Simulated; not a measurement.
**SiNi3Mo2: one candidate structure**

Where does SiNi3Mo2 go from the start given, structure listed in a database for this formula (P6_3/mmc, No. 194)?

Program: an electronic-structure code. Level of theory: DFT PBE, scalar-relativistic, plane waves, PAW. These are calculated values, not measurements.

### 1 The starting structure

It takes space group P6_3/mmc (No. 194, hexagonal). Conventional cell: a = 4.726 Å, b = 4.726 Å, c = 7.469 Å, α = 90.00°, β = 90.00°, γ = 120.00°. Si (site symmetry -3m) is surrounded by 6 Ni at 2.33 Å and 6 Mo at 2.77 Å. Ni (site symmetry mm2) has 4 Ni at 2.32 to 2.41 Å and 2 Si at 2.33 Å and 6 Mo at 2.72 to 2.73 Å in its first shell of neighbours. Mo (site symmetry 3m) is surrounded by 9 Ni at 2.72 to 2.73 Å and 4 Mo at 2.74 to 2.90 Å and 3 Si at 2.77 Å.

As a file:

```
Si Ni Mo
1.0
     4.72618    0.00000    0.00000
    -2.36309    4.09299    0.00000
     0.00000    0.00000    7.46894
Si Ni Mo
2 6 4
Direct
  0.00000 0.00000 0.00000
  0.00000 0.00000 0.50000
  0.16965 0.33930 0.75000
  0.66070 0.83035 0.75000
  0.16965 0.83035 0.75000
  0.83035 0.66070 0.25000
  0.33930 0.16965 0.25000
  0.83035 0.16965 0.25000
  0.66667 0.33333 0.93363
  0.33333 0.66667 0.06637
  0.33333 0.66667 0.43363
  0.66667 0.33333 0.56637
```

### 2 Probe: one point at the start

input.yaml reads:

```yaml
crystal:
  lattice:
    - [4.7261814935, 0.0, 0.0]
    - [-2.3630907467, 4.0929932362, 0.0]
    - [0.0, 0.0, 7.46894447]
  atoms:
    - { symbol: Si, position: [0.0, 0.0, 0.0] }
    - { symbol: Si, position: [0.0, 0.0, 0.5] }
    - { symbol: Ni, position: [0.16964896, 0.33929793, 0.75], spin: 2.0 }
    - { symbol: Ni, position: [0.66070207, 0.83035104, 0.75], spin: 2.0 }
    - { symbol: Ni, position: [0.16964896, 0.83035104, 0.75], spin: 2.0 }
    - { symbol: Ni, position: [0.83035104, 0.66070207, 0.25], spin: 2.0 }
    - { symbol: Ni, position: [0.33929793, 0.16964896, 0.25], spin: 2.0 }
    - { symbol: Ni, position: [0.83035104, 0.16964896, 0.25], spin: 2.0 }
    - { symbol: Mo, position: [0.66666667, 0.33333333, 0.93362549] }
    - { symbol: Mo, position: [0.33333333, 0.66666667, 0.06637451] }
    - { symbol: Mo, position: [0.33333333, 0.66666667, 0.43362549] }
    - { symbol: Mo, position: [0.66666667, 0.33333333, 0.56637451] }
basis:
  ecutwfc: 420
kpoints:
  mp_grid: { grid: [6, 6, 4] }
hamiltonian:
  xc: pbe
scf:
  occupations: { method: gaussian, width: 0.1 }
  lower_state_search: "off"
output:
  forces: true
  stress: true
  eigenvalues: true
  populations: true
magnetization:
  spin_polarized: true
```

Command:

```bash
> dft run input.yaml --threads 1 --pin off --max-ram 2560MiB --backend cpu --events-out ev --progress --plain --runs-dir out
```

Output (excerpt; [...] marks lines left out):

```text
Warning: RAYON_NUM_THREADS=1 ignored (pool sized by the plan → 1); use --threads N
[...]
Pseudopotentials: kind: paw
Pseudopotential: Si, paw, valence charge 4, recommended cutoff 420 eV (normal), Si.paw
Pseudopotential: Ni, paw, valence charge 18, recommended cutoff 420 eV (normal), Ni.paw
Pseudopotential: Mo, paw, valence charge 14, recommended cutoff 420 eV (normal), Mo.paw
Functional definition: PBE
[...]
Crystal: 12 atoms, lattice volume = 144.481 Å³
Basis set: ecut = 420 eV, 2815 PW (Γ), exchange–correlation on 64×64×100 points (8 copies of the dense FFT grid, shifted against one another)
Bands: 111, of which v1, the nominal top of the filled ones, is band 86 counted from 1 (85 counted from 0)
Symmetry: 24 space group operations
Space group: P63/mmc (ITA 194), of the structure as read, at distance tolerance 5.2e-5 Å
[...]
WARN: the starting moments were not kept: the SCF closed with an absolute magnetisation of 6.0e-5 μB, where they sum to 12 μB in size (6 sites). That is at most 0.1 of that sum. Measured as dr2_m measures the in/out step, that magnetisation stands 9.8e-10 eV from none, at or under the [...]
  atom   6  Ni     0.00000000     0.03085918     0.00000000
  atom   7  Ni    -0.02672483    -0.01542959     0.00000000
  atom   8  Ni     0.02672483    -0.01542959     0.00000000
[...]
--- Stress (GPa, compression-positive) ---
        4.913130      -0.000000      -0.000000
       -0.000000       4.913130      -0.000000
       -0.000000      -0.000000       5.821971
  P = ⅓ Tr σ = 5.2161 GPa (52.161 kbar)
--- Band table (eV; the first three rows and the last of 42) ---
[...]
--- Löwdin populations: 12 sites ---
  site symbol       q [e]    m [muB]
     0     Si      4.3629    -0.0000
     1     Si      4.3629    -0.0000
     2     Ni     17.5419     0.0000
     3     Ni     17.5419     0.0000
     4     Ni     17.5419     0.0000
     5     Ni     17.5419     0.0000
     6     Ni     17.5419     0.0000
     7     Ni     17.5419     0.0000
     8     Mo     14.0715     0.0000
     9     Mo     14.0715     0.0000
    10     Mo     14.0715     0.0000
    11     Mo     14.0715     0.0000
  spilling = 0.010096 (of n_electrons = 172.000000)
```

It took 83 s on 1 thread of Arm Neoverse V2, shared host; peak memory 0.78 GiB.

Per atom:

| atom | Löwdin electrons |
| --- | --- |
| Si1 | 4.36 |
| Si2 | 4.36 |
| Ni3 | 17.54 |
| Ni4 | 17.54 |
| Ni5 | 17.54 |
| Ni6 | 17.54 |
| Ni7 | 17.54 |
| Ni8 | 17.54 |
| Mo9 | 14.07 |
| Mo10 | 14.07 |
| Mo11 | 14.07 |
| Mo12 | 14.07 |

The Löwdin counts miss 1.74 of the 172 electrons, which the atomic orbitals do not span, so they are no charges.

From the probe: pressure 5.2 GPa, largest force 0.16 eV/Å, gap on this mesh none (metal). With stress or forces this large, a rough relaxation on a coarse mesh goes ahead of the careful one.

[end of part 1 of 3]
